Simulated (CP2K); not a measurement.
**InAg under changes of volume**

One of the cells (20.797 Å³/atom); the others are scaled copies at fixed shape and fractional positions:

```
CELL_PARAMETERS angstrom
3.46479 0.00000 0.00000
0.00000 3.46479 0.00000
0.00000 0.00000 3.46479
ATOMIC_POSITIONS crystal
In 0.50000 0.50000 0.50000
Ag 0.00000 0.00000 0.00000
```

The cell comes from a database or a generator and needn't be the stable form of this composition.

* Program: CP2K 2026.2
* Functional: LDA
* Potentials or basis: GTH_POTENTIALS In GTH-PADE-q13, Ag GTH-PADE-q11; TZVP-MOLOPT-PBE-GTH basis
* Density cutoff: 6123 eV
* k mesh: 8 × 8 × 8
* Occupations: fermi-dirac, width 0.05 eV
* Spin: no spin polarisation

| volume (Å³/atom) | energy over the lowest point (meV/atom) | pressure (GPa) |
| --- | --- | --- |
| 19.549 | 0.00 | -1.1 |
| 19.965 | 5.05 | -2.7 |
| 20.381 | ? | ? |
| 20.797 | 26.03 | -5.2 |
| 21.213 | 40.83 | -6.1 |
| 21.629 | 57.95 | -7.0 |
| 22.045 | 77.11 | -7.7 |

Problem. What does the run at 20.381 Å³/atom give?

Solution. Energy over the lowest point 13.93 meV/atom; pressure -4.0 GPa.

Worked out: A Birch-Murnaghan fit of order 3 (a polynomial in V^(-2/3)) to the other rows has its minimum at 19.28 Å³/atom, just outside them, with B0 = V·E''(V) = 87 GPa and B' = 6.1. It gives 13.93 meV/atom at 20.381 Å³/atom, against the run's 13.93, and -dE/dV = -4.1 GPa, against -4.0.

Energies are extrapolated to zero smearing.

Caveats: the basis of atomic orbitals isn't converged, which shifts pressures, moduli and gaps.

Cost: 7 timed runs behind this (LDA single point; inputs of 2 atoms) needed 57 s to 1.7 min of wall time each (median 67 s), on one thread of Arm Neoverse V2. Launch command: `OMP_NUM_THREADS=1 cp2k.psmp -i inag_eos.inp -o inag_eos.out`. The hosts were shared with other jobs, which can slow a run.
